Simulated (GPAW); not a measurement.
The system is NiAu3.

```
CELL_PARAMETERS angstrom
4.02817 0.00000 0.00000
0.00000 4.02817 0.00000
0.00000 0.00000 4.02817
ATOMIC_POSITIONS crystal
Au 0.50000 0.50000 0.00000
Au 0.00000 0.50000 0.50000
Au 0.50000 0.00000 0.50000
Ni 0.00000 0.00000 0.00000
```

The cell comes from a database or a generator and needn't be the stable form of this composition.

| Item | Value |
| --- | --- |
| Program | GPAW 26.7.0 |
| Task | relaxation of cell and atoms |
| Functional | PBEsol |
| Dispersion | D4 |
| Potentials or basis | PAW data sets generated in the run's folder for this functional |
| Cutoff | 600 eV |
| Basis | pw |
| k mesh | 5 × 5 × 5 |
| Occupations | fermi-dirac, width 0.05 eV |
| Spin | collinear spin, ferromagnetic start |
| Starting moments | [0.0, 0.0, 0.0, 1.0] μB |

At the start: pressure -10.1 GPa; volume 16.34 Å³/atom.

Q: How do energy, volume and symmetry change on relaxing?

A: Over 4 steps the energy falls by 31.3 meV/atom and the volume is 15.42 Å³/atom (-5.6 %); space group Pm-3m (No. 221, to 0.05 Å); moment 0.00 μB per cell.

The path:
```csv
step,energy change (eV),largest force (eV/Å),pressure (GPa),volume (Å³)
1,0.0000,0.0000,-10.12,65.36
2,-0.0419,0.0000,-8.49,64.64
3,-0.1235,0.0000,1.36,61.25
4,-0.1252,0.0000,-0.08,61.68
```

Final structure:
```
Au Ni
1.0
     3.95117    0.00000    0.00000
     0.00000    3.95117    0.00000
     0.00000    0.00000    3.95117
Au Ni
3 1
Direct
  0.50000 0.50000 0.00000
  0.00000 0.50000 0.50000
  0.50000 0.00000 0.50000
  0.00000 0.00000 0.00000
```

Caveat: with this Au data set, volumes or pressures lay over 1.5 % or 2 GPa off other programs in two to four cells of ten; each step starts from the last one's moments, so a moment once lost doesn't come back; the stock nickel data set gives pressures a few GPa off other programs; the real-space grid changes only in steps as the cell moves; pairwise dispersion overbinds metals, which lowers pressure and volume.

Run time: the PBEsol+D4 cell relaxation behind this (4 atoms in its input) took 3.1 min (wall time) on one thread of Arm Neoverse V2. The host was shared, so the time is rough.
